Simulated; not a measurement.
# NiO2: from the listed structure to its properties, part 3 of 4

The task, for NiO2: find the equilibrium cell and compute bands, density of states and charges.

DFT r2SCAN, scalar-relativistic, plane waves, PAW. Earlier steps stand in the parts before.

### 4 Changed: mp_grid.grid [6, 6, 6]

Input file input.yaml:

```yaml
crystal:
  lattice:
    - [1.3868755767, 0.8007129875, 5.1074453104]
    - [-1.3868755767, 0.8007129875, 5.1074453104]
    - [0.0, -1.6014259751, 5.1074453104]
  atoms:
    - { symbol: Ni, position: [0.0, 0.0, 0.0] }
    - { symbol: O, position: [0.6052842837, 0.6052842837, 0.6052842837] }
    - { symbol: O, position: [0.3947157163, 0.3947157163, 0.3947157163] }
basis:
  ecutwfc: 500
kpoints:
  mp_grid: { grid: [6, 6, 6] }
hamiltonian:
  xc: r2scan
scf:
  occupations: { method: gaussian, width: 0.02 }
output:
  forces: true
  eigenvalues: true
  stress: true
```

On the command line:

```console
> dft run input.yaml --threads 1 --pin off --max-ram 2560MiB --backend cpu --events-out ev --progress --plain --runs-dir out
```

The log of the run:

```text
Warning: RAYON_NUM_THREADS=1 ignored (pool sized by the plan → 1); use --threads N
basis.fft_grid_basis auto: the FFT boxes are laid along the combinations [[1, 0, -1], [0, 1, -1], [0, 0, 1]] of the cell's own vectors, 2.774, 2.774 and 5.353 Å long. The dense box has 24×24×40 points. Along the cell's own vectors, as sized, it would have 40×40×40, 2.78 times as many. Of the 12 symmetry operations that the crystal satisfies within crystal.symmetry.tolerance (time reversal apart; of a slab, those that keep its plane) the dense box along the cell's own vectors carries 12, and the one as laid loses 8 of those. basis.fft_grid_basis: typed keeps the cell's own vectors: state it where this run's energies or levels are differenced outside the engine with another run's, or held beside a run that keeps those vectors.
Engine: dft, x86_64-unknown-linux-gnu
Pseudopotentials: kind: paw
Pseudopotential: Ni, paw, valence charge 18, recommended cutoff 500 eV (meta_gga), Ni.paw
Pseudopotential: O, paw, valence charge 6, recommended cutoff 500 eV (meta_gga), O.paw
Functional definition: r2SCAN
  parameter k0 = 0.174
  parameter k1 = 0.065
  parameter a1 = 4.9479
  exchange = r2scan_x(k0 = k0, k1 = k1, a1 = a1)
  correlation = r2scan_c
Crystal: 3 atoms, lattice volume = 34.031 Å³
Basis set: ecut = 500 eV, 841 PW (Γ), FFT grids on a1−a3, a2−a3, a3, exchange–correlation on 96×96×160 points (64 copies of the dense FFT grid, shifted against one another)
Bands: 19, of which v1, the nominal top of the filled ones, is band 15 counted from 1 (14 counted from 0)
Symmetry: 12 space group operations
Space group: R-3m (ITA 166), of the structure as read, at distance tolerance 3.2e-5 Å
k-points: 32 of 216
Non-local potential: Ni, projectors of the file, l = 0: 3, l = 1: 2, l = 2: 3, l = 3: 1
Non-local potential: O, projectors of the file, l = 0: 2, l = 1: 2, l = 2: 1
PAW form: soft (Blöchl's): semilocal exchange-correlation on the pseudo side does not see the compensation charge
PAW frozen core: Ni, regenerated for the run's functional (the file was generated under x = pbe(κ = 0.804, μ = 0.2195149727645171), c = pbe(β = 0.06672455060314922))
PAW frozen core: O, regenerated for the run's functional (the file was generated under x = pbe(κ = 0.804, μ = 0.2195149727645171), c = pbe(β = 0.06672455060314922))
PAW one-centre angular grid: Ni, 590 points (default); XC on 160 Gauss nodes
PAW one-centre angular grid: O, 302 points (default); XC on 160 Gauss nodes
Initial density: superposition of atomic densities (neutral atoms: chi_scale 0, normalization atom), corrected by the library's trained network
Initial wavefunctions: pseudopotential atomic-orbital guess
Functional: x = r2scan, c = r2scan; τ floored in thin density (d = 2e-4 eV/Å³)
SCF iter   1: F=—  HF=-6979.798861 eV  |F-HF|=—  |Δ(HF+E_count)|=         —  Δρ=2.81e-2  dr2=2.07e-1  dr2_τ=1.50e-1  ethr=1.77e-3  ⟨swp⟩=6.7  Hψ=2901  notcnv=0
preconditioner: auto → none  [insulator: Δε(μ)=1.732 eV  Ē_g=13.606 eV  σ=0.020 eV  W_gap=1.00  n_scr=10 (ndim 8)  ℏωp=29.9 eV  f_vac=0.273  D(μ)=0.00/eV (n_scr^D=0)  ε∞_Penn≈5.8]
SCF iter   2: F=—  HF=-6980.087319 eV  |F-HF|=—  |Δ(HF+E_count)|=   2.88e-1  Δρ=8.39e-2  dr2=1.75e0  dr2_τ=4.52e-2  ethr=6.90e-4  ⟨swp⟩=3.5  Hψ=1486  notcnv=0  recentre
SCF iter   3: F=—  HF=-6979.892046 eV  |F-HF|=—  |Δ(HF+E_count)|=   1.95e-1  Δρ=1.40e-2  dr2=4.34e-2  dr2_τ=9.25e-4  ethr=6.90e-4  ⟨swp⟩=3.6  Hψ=1310  notcnv=0
SCF iter   4: F=—  HF=-6979.890494 eV  |F-HF|=—  |Δ(HF+E_count)|=   1.55e-3  Δρ=7.11e-3  dr2=4.49e-3  dr2_τ=7.92e-4  ethr=1.45e-4  ⟨swp⟩=2.2  Hψ=998  notcnv=0
SCF iter   5: F=—  HF=-6979.892144 eV  |F-HF|=—  |Δ(HF+E_count)|=   1.65e-3  Δρ=2.22e-3  dr2=1.30e-3  dr2_τ=5.50e-5  ethr=1.50e-5  ⟨swp⟩=2.6  Hψ=1086  notcnv=0
SCF iter   6: F=—  HF=-6979.892056 eV  |F-HF|=—  |Δ(HF+E_count)|=   8.81e-5  Δρ=9.35e-4  dr2=2.39e-4  dr2_τ=7.41e-6  ethr=4.33e-6  ⟨swp⟩=2.2  Hψ=966  notcnv=0
SCF iter   7: F=—  HF=-6979.892039 eV  |F-HF|=—  |Δ(HF+E_count)|=   1.75e-5  Δρ=2.77e-4  dr2=1.88e-5  dr2_τ=2.33e-7  ethr=7.97e-7  ⟨swp⟩=1.0  Hψ=608  notcnv=0
SCF iter   8: F=—  HF=-6979.892039 eV  |F-HF|=—  |Δ(HF+E_count)|=   7.87e-7  Δρ=2.78e-5  dr2=1.62e-7  dr2_τ=1.41e-8  ethr=6.28e-8  ⟨swp⟩=2.1  Hψ=772  notcnv=0
SCF iter   9: F=-6979.892039 eV  HF=-6979.892039 eV  |F-HF|=1.48e-8  |Δ(HF+E_count)|=   6.48e-9  Δρ=9.88e-6  dr2=2.46e-8  dr2_τ=1.72e-9  ethr=3.33e-10  ⟨swp⟩=6.0  Hψ=3016  notcnv=0
SCF 1 converged in 9 iterations: F = -6979.892039 eV  dr2 = 2.46e-8
SCF converged after 9 iterations
Free energy (F): -6979.892039 eV
Harris-Foulkes:  -6979.892039 eV  (|F-HF|=1.48e-8)
Internal energy: -6979.892039 eV  (E = F + TS)
E sigma→0 (E₀):  -6979.892039 eV
Fermi energy:    6.217213 eV
--- Per-component energies (eV) ---
  E_band       = -583.351679
  E_kinetic    = 625.612541
  E_local      = -6864.482410  (includes V_loc(G=0)·N_el)
  E_nonlocal   = 723.753132
  E_hartree    = 2922.703199
  E_xc         = -224.633247
  E_vxc        = -326.864753  (∫ρ·V_xc dr)
  E_paw        = -1950.592883  (= ΣΔE_a)
  E_vpaw       = -608.916566  (= ΣTr[D̂ρ^β])
  E_aug_tail   = 0.002123  (compensation charges beyond the density's cutoff)
  E_vtau       = 22.138971  (kinetic-family band-sum trace: ∫τ·v_τ [+ j·A + Jᵃ·Aᵃ] dr)
  E_ewald      = -2211.890544
  E_core_change = -0.363950  (= ΣΔE_core)
  E_smearing   = -0.000000  (= −TS)
  E_closure    = -0.000000  (closes the sum)
  Σ components = -6979.892039   (vs F -6979.892039, Δ=0.00e0)
--- Forces (eV/Å), atoms counted from 1 ---
  atom   1  Ni     0.00000000     0.00000000    -0.00000000
  atom   2  O      0.00000000    -0.00000000     0.00213239
  atom   3  O     -0.00000000     0.00000000    -0.00213239
  max |Σ_I F_I| component: 4.63e-18 eV/Å
--- Stress (GPa, compression-positive) ---
        0.004399      -0.000000      -0.000000
       -0.000000       0.004399       0.000000
       -0.000000       0.000000      -0.003291
  P = ⅓ Tr σ = 0.0018 GPa (0.018 kbar)
--- Band table (eV; the first three rows and the last of 32) ---
  k-point 0: bands = ["-102.4017", "-61.3509", "-61.3509", "-61.1031", "-15.1064", "-12.6884", "-0.3361", "-0.0568", "-0.0568", "3.1137", "3.1137", "4.5584", "4.5584", "4.5820", "5.0135", "8.2536", "8.2536", "13.8162", "17.7990"]
  k-point 1: bands = ["-102.4004", "-61.3650", "-61.3543", "-61.1010", "-14.7422", "-12.7109", "-0.2365", "0.0682", "0.1877", "2.2023", "2.6245", "4.0266", "4.7427", "4.9511", "5.1318", "7.5028", "8.0982", "14.9227", "19.0107"]
  k-point 2: bands = ["-102.3979", "-61.3932", "-61.3611", "-61.0968", "-13.8833", "-12.8117", "-0.6356", "0.4810", "0.6165", "1.3246", "2.3152", "3.7622", "4.2837", "4.3716", "4.7434", "7.3172", "8.0527", "16.9031", "20.0743"]
  k-point 31: bands = ["-102.4017", "-61.3509", "-61.3509", "-61.1031", "-15.0723", "-12.7520", "-0.0613", "-0.0613", "-0.0122", "3.1136", "3.1136", "3.8467", "4.5780", "4.5780", "5.2522", "8.2361", "8.2361", "15.5815", "16.2018"]
```

It took 4.4 s on 1 thread of Intel Xeon Platinum 8259CL at 2.50GHz (Skylake/Cascade Lake), shared host; peak memory 0.45 GiB.

| run | ending | energy change | pressure (GPa) | gap (eV) | force (eV/Å) | cycles | time |
| --- | --- | --- | --- | --- | --- | --- | --- |
| step 3 | converged | 0 | 0.0 | 1.62 | 0.00 | - | 9.4 min |
| variant | converged | -0.6 meV/atom | 0.0 | 1.75 | 0.00 | 9 | 4.4 s |

Changing the k-point mesh moves the energy by -0.6 meV/atom, and the gap on the mesh goes from 1.62 to 1.75 eV. The energy is not variational in the mesh, so the sign tells nothing. A gap read on a mesh depends on which points the mesh holds, and a coarse mesh shifts the density too.

### 5 Relaxation repeated from the new cell

Input file input.yaml:

```yaml
crystal:
  lattice:
    - [1.3868755767, 0.8007129875, 5.1074453104]
    - [-1.3868755767, 0.8007129875, 5.1074453104]
    - [0.0, -1.6014259751, 5.1074453104]
  atoms:
    - { symbol: Ni, position: [0.0, 0.0, 0.0] }
    - { symbol: O, position: [0.6052842837, 0.6052842837, 0.6052842837] }
    - { symbol: O, position: [0.3947157163, 0.3947157163, 0.3947157163] }
basis:
  ecutwfc: 500
kpoints:
  mp_grid: { grid: [12, 12, 12] }
hamiltonian:
  xc: r2scan
scf:
  occupations: { method: gaussian, width: 0.02 }
output:
  forces: true
  stress: true
  eigenvalues: true
relax:
  adjacent_minimum: "off"
  f_tol: 0.005
  max_steps: 80
  cell: { stress_tol: 0.05 }
```

On the command line:

```console
> dft run input.yaml --threads 1 --pin off --max-ram 2560MiB --backend cpu --events-out ev --progress --plain --runs-dir out
```

The log of the run:

```text
Warning: RAYON_NUM_THREADS=1 ignored (pool sized by the plan → 1); use --threads N
basis.fft_grid_basis auto: the FFT boxes are laid along the combinations [[1, 0, -1], [0, 1, -1], [0, 0, 1]] of the cell's own vectors, 2.774, 2.774 and 5.353 Å long. The dense box has 24×24×40 points. Along the cell's own vectors, as sized, it would have 40×40×40, 2.78 times as many. Of the 12 symmetry operations that the crystal satisfies within crystal.symmetry.tolerance (time reversal apart; of a slab, those that keep its plane) the dense box along the cell's own vectors carries 12, and the one as laid loses 8 of those. basis.fft_grid_basis: typed keeps the cell's own vectors: state it where this run's energies or levels are differenced outside the engine with another run's, or held beside a run that keeps those vectors.
[... 10 set-up lines as earlier in the session ...]
Crystal: 3 atoms, lattice volume = 34.031 Å³
Basis set: ecut = 500 eV, 841 PW (Γ), FFT grids on a1−a3, a2−a3, a3, exchange–correlation on 96×96×160 points (64 copies of the dense FFT grid, shifted against one another)
Bands: 19, of which v1, the nominal top of the filled ones, is band 15 counted from 1 (14 counted from 0)
[... 2 set-up lines as earlier in the session ...]
k-points: 189 of 1728
[... 10 set-up lines as earlier in the session ...]
SCF iter   1: F=—  HF=-6979.797295 eV  |F-HF|=—  |Δ(HF+E_count)|=         —  Δρ=2.83e-2  dr2=2.10e-1  dr2_τ=1.50e-1  ethr=1.77e-3  ⟨swp⟩=6.7  Hψ=17221  notcnv=0
preconditioner: auto → none  [insulator: Δε(μ)=1.611 eV  Ē_g=13.604 eV  σ=0.020 eV  W_gap=1.00  n_scr=10 (ndim 8)  ℏωp=29.9 eV  f_vac=0.273  D(μ)=0.00/eV (n_scr^D=0)  ε∞_Penn≈5.8]
SCF iter   2: F=—  HF=-6980.088096 eV  |F-HF|=—  |Δ(HF+E_count)|=   2.91e-1  Δρ=8.44e-2  dr2=1.77e0  dr2_τ=4.57e-2  ethr=7.00e-4  ⟨swp⟩=3.6  Hψ=8938  notcnv=0  recentre
SCF iter   3: F=—  HF=-6979.890155 eV  |F-HF|=—  |Δ(HF+E_count)|=   1.98e-1  Δρ=1.40e-2  dr2=4.34e-2  dr2_τ=9.24e-4  ethr=7.00e-4  ⟨swp⟩=3.8  Hψ=8154  notcnv=0
SCF iter   4: F=—  HF=-6979.888581 eV  |F-HF|=—  |Δ(HF+E_count)|=   1.57e-3  Δρ=7.10e-3  dr2=4.43e-3  dr2_τ=7.89e-4  ethr=1.45e-4  ⟨swp⟩=2.2  Hψ=5694  notcnv=0
SCF iter   5: F=—  HF=-6979.890257 eV  |F-HF|=—  |Δ(HF+E_count)|=   1.68e-3  Δρ=2.21e-3  dr2=1.28e-3  dr2_τ=5.37e-5  ethr=1.48e-5  ⟨swp⟩=2.6  Hψ=6463  notcnv=0
SCF iter   6: F=—  HF=-6979.890176 eV  |F-HF|=—  |Δ(HF+E_count)|=   8.10e-5  Δρ=9.64e-4  dr2=2.53e-4  dr2_τ=7.94e-6  ethr=4.25e-6  ⟨swp⟩=2.3  Hψ=5728  notcnv=0
SCF iter   7: F=—  HF=-6979.890155 eV  |F-HF|=—  |Δ(HF+E_count)|=   2.07e-5  Δρ=2.81e-4  dr2=1.94e-5  dr2_τ=2.37e-7  ethr=8.43e-7  ⟨swp⟩=1.0  Hψ=3594  notcnv=0
SCF iter   8: F=—  HF=-6979.890158 eV  |F-HF|=—  |Δ(HF+E_count)|=   2.28e-6  Δρ=2.90e-5  dr2=1.72e-7  dr2_τ=1.36e-8  ethr=6.47e-8  ⟨swp⟩=2.1  Hψ=4577  notcnv=0
SCF iter   9: F=-6979.890158 eV  HF=-6979.890158 eV  |F-HF|=1.12e-8  |Δ(HF+E_count)|=   4.40e-9  Δρ=9.30e-6  dr2=2.06e-8  dr2_τ=1.42e-9  ethr=3.33e-10  ⟨swp⟩=6.0  Hψ=17949  notcnv=0
SCF 1 converged in 9 iterations: F = -6979.890158 eV  dr2 = 2.06e-8
relax step   1: F+E_penalty+E_count = -6979.89015772 eV  Δ(F+E_penalty+E_count) = +0.000e0 eV  max|allowed force component| = 1.379e-3 eV/Å  Δτ_max = 0.0000 Å  P = +0.016 GPa  Ω = 34.031 Å³  (9 SCF iters, dr2 threshold 1.00e-7 eV, accepted)
Initial density: handed on by an earlier stage of this run
Initial wavefunctions: pseudopotential atomic-orbital guess (no wavefunctions were taken with the density)
iter 1 solved again at ethr=8.80e-8 eV; its pass at ethr=3.10e-3 eV (dr2=2.64e-5 eV) is discarded
SCF iter   1: F=—  HF=-6979.890155 eV  |F-HF|=—  |Δ(HF+E_count)|=         —  Δρ=9.69e-6  dr2=2.06e-8  dr2_τ=1.61e-9  ethr=8.80e-8  ⟨swp⟩=3.9  Hψ=28950  notcnv=0
preconditioner: auto → none  [insulator: Δε(μ)=1.621 eV  Ē_g=13.618 eV  σ=0.020 eV  W_gap=1.00  n_scr=10 (ndim 8)  ℏωp=29.9 eV  f_vac=0.273  D(μ)=0.00/eV (n_scr^D=0)  ε∞_Penn≈5.8]
SCF iter   2: F=—  HF=-6979.890158 eV  |F-HF|=—  |Δ(HF+E_count)|=   2.60e-6  Δρ=1.33e-5  dr2=4.03e-8  dr2_τ=2.52e-9  ethr=6.87e-11  ⟨swp⟩=3.1  Hψ=7805  notcnv=0
SCF iter   3: F=—  HF=-6979.890158 eV  |F-HF|=—  |Δ(HF+E_count)|=   1.30e-9  Δρ=1.27e-5  dr2=4.36e-8  dr2_τ=7.31e-10  ethr=6.87e-11  ⟨swp⟩=2.1  Hψ=5378  notcnv=0
SCF iter   4: F=—  HF=-6979.890158 eV  |F-HF|=—  |Δ(HF+E_count)|=   4.75e-9  Δρ=2.98e-6  dr2=2.31e-9  dr2_τ=5.69e-11  ethr=6.87e-11  ⟨swp⟩=1.0  Hψ=3595  notcnv=0
SCF iter   5: F=-6979.890158 eV  HF=-6979.890158 eV  |F-HF|=1.09e-11  |Δ(HF+E_count)|=  1.12e-10  Δρ=3.50e-7  dr2=1.72e-11  dr2_τ=3.39e-12  ethr=1.00e-12  ⟨swp⟩=6.3  Hψ=21496  notcnv=0
SCF 2 converged in 5 iterations: F = -6979.890158 eV  dr2 = 1.72e-11
relax step   2: F+E_penalty+E_count = -6979.89015773 eV  Δ(F+E_penalty+E_count) = -9.664e-9 eV  max|allowed force component| = 1.237e-3 eV/Å  Δτ_max = 0.0000 Å  P = +0.016 GPa  Ω = 34.031 Å³  stress off target by 2.10e-2 GPa  SCF on the basis re-selected at this cell (its energy is not comparable with the rows above)  (5 SCF iters)
basis re-selected at this cell: Δ(F+E_penalty+E_count) = -9.664e-9 eV, ΔP = -0.001 GPa vs the last step (what re-selecting the basis moved, of the pressure what is left beyond the Pulay correction that the steps carried, after the strain that the cell walked since its last selection, with what the two solves' SCF thresholds leave and, on support functions, any second-order correction that the steps lacked; it is no measure of the basis error at this ecutwfc). This SCF's stress stands 2.10e-2 GPa from its target on what of the cell is left free (relax.cell.stress_tol is 5.00e-2 GPa) and its largest allowed force component is 1.24e-3 eV/Å (relax.f_tol is 5.00e-3 eV/Å): within both
SCF converged after 5 iterations
Free energy (F): -6979.890158 eV
Harris-Foulkes:  -6979.890158 eV  (|F-HF|=1.09e-11)
Internal energy: -6979.890158 eV  (E = F + TS)
E sigma→0 (E₀):  -6979.890158 eV
Fermi energy:    6.177502 eV
--- Per-component energies (eV) ---
  E_band       = -583.364153
  E_kinetic    = 625.618997
  E_local      = -6864.450871  (includes V_loc(G=0)·N_el)
  E_nonlocal   = 723.734545
  E_hartree    = 2922.674701
  E_xc         = -224.636322
  E_vxc        = -326.869054  (∫ρ·V_xc dr)
  E_paw        = -1950.578836  (= ΣΔE_a)
  E_vpaw       = -608.888290  (= ΣTr[D̂ρ^β])
  E_aug_tail   = 0.002123  (compensation charges beyond the density's cutoff)
  E_vtau       = 22.139243  (kinetic-family band-sum trace: ∫τ·v_τ [+ j·A + Jᵃ·Aᵃ] dr)
  E_ewald      = -2211.890544
  E_core_change = -0.363950  (= ΣΔE_core)
  E_smearing   = -0.000000  (= −TS)
  E_closure    = 0.000000  (closes the sum)
  Σ components = -6979.890158   (vs F -6979.890158, Δ=0.00e0)
--- Forces (eV/Å), atoms counted from 1 ---
  atom   1  Ni    -0.00000000     0.00000000     0.00000000
  atom   2  O      0.00000000     0.00000000    -0.00123676
  atom   3  O     -0.00000000    -0.00000000     0.00123676
  max |Σ_I F_I| component: 2.17e-19 eV/Å
--- Stress (GPa, compression-positive) ---
        0.013278      -0.000000      -0.000000
       -0.000000       0.013278      -0.000000
       -0.000000      -0.000000       0.021005
  P = ⅓ Tr σ = 0.0159 GPa (0.159 kbar)
--- Band table (eV; the first three rows and the last of 189) ---
  k-point 0: bands = ["-102.4036", "-61.3527", "-61.3527", "-61.1050", "-15.1058", "-12.6874", "-0.3359", "-0.0571", "-0.0571", "3.1121", "3.1121", "4.5596", "4.5596", "4.5829", "5.0128", "8.2534", "8.2534", "13.8169", "17.7996"]
  k-point 1: bands = ["-102.4033", "-61.3565", "-61.3536", "-61.1044", "-15.0111", "-12.6925", "-0.2302", "-0.1150", "0.0079", "2.8916", "2.9498", "4.3035", "4.6482", "4.7155", "5.1107", "8.0202", "8.2025", "14.1293", "18.1526"]
  k-point 2: bands = ["-102.4024", "-61.3669", "-61.3561", "-61.1029", "-14.7415", "-12.7099", "-0.2367", "0.0684", "0.1874", "2.2020", "2.6236", "4.0263", "4.7431", "4.9518", "5.1315", "7.5025", "8.0981", "14.9235", "19.0113"]
  k-point 188: bands = ["-102.4037", "-61.3527", "-61.3527", "-61.1050", "-15.0717", "-12.7510", "-0.0617", "-0.0617", "-0.0120", "3.1120", "3.1120", "3.8475", "4.5792", "4.5792", "5.2516", "8.2360", "8.2360", "15.5826", "16.2020"]
--- Relaxed structure (1 steps of the walk, 1 accepted, 1 SCFs on fresh bases) ---
  F+E_penalty+E_count = -6979.89015773 eV   max|allowed force component| = 1.237e-3 eV/Å   (the final SCF, on the basis selected at the relaxed cell)
  cell:  # Å, volume = 34.0306 Å³
    - [1.3868755766939993, 0.8007129875201311, 5.107445310402613]
    - [-1.3868755766939993, 0.8007129875201311, 5.107445310402613]
    - [0.0, -1.6014259750902624, 5.107445310394774]
  atoms:
    - { symbol: Ni, position: [0.0, 0.0, 0.0] }
    - { symbol: O, position: [0.6052842837000001, 0.6052842837000001, 0.6052842837] }
    - { symbol: O, position: [0.3947157163, 0.3947157163, 0.3947157163] }
```

It took 35 s on 1 thread of Intel Xeon Platinum 8259CL at 2.50GHz (Skylake/Cascade Lake), shared host; peak memory 0.58 GiB.

The steps of the relaxation:

| step | E - E(step 1) (eV/cell) | largest force component (eV/Å) | pressure (GPa) | volume (Å³) |
| --- | --- | --- | --- | --- |
| 1 | 0.0000 | 0.0014 | 0.02 | 34.03 |
| 2 | 0.0000 | 0.0012 | 0.02 | 34.03 |

Step 1 is the start. Step 2 repeats the geometry before it on a plane-wave basis chosen anew for that cell, so its energy need not be comparable with the rows above.

Lengths and angles in the start's conventional setting:

|  | before | after | change |
| --- | --- | --- | --- |
| a (Å) | 2.774 | 2.774 | 0.0 % |
| b (Å) | 2.774 | 2.774 | 0.0 % |
| c (Å) | 15.322 | 15.322 | 0.0 % |
| volume (Å³/atom) | 11.34 | 11.34 | 0.0 % |
| shortest distance (Å) | 1.857 | 1.857 | 0.0 % |
| space group (0.01 Å) | R-3m | R-3m | same |

The run keeps the 12 symmetry operations of the start, so it could not have lowered the symmetry.

[end of part 3 of 4]
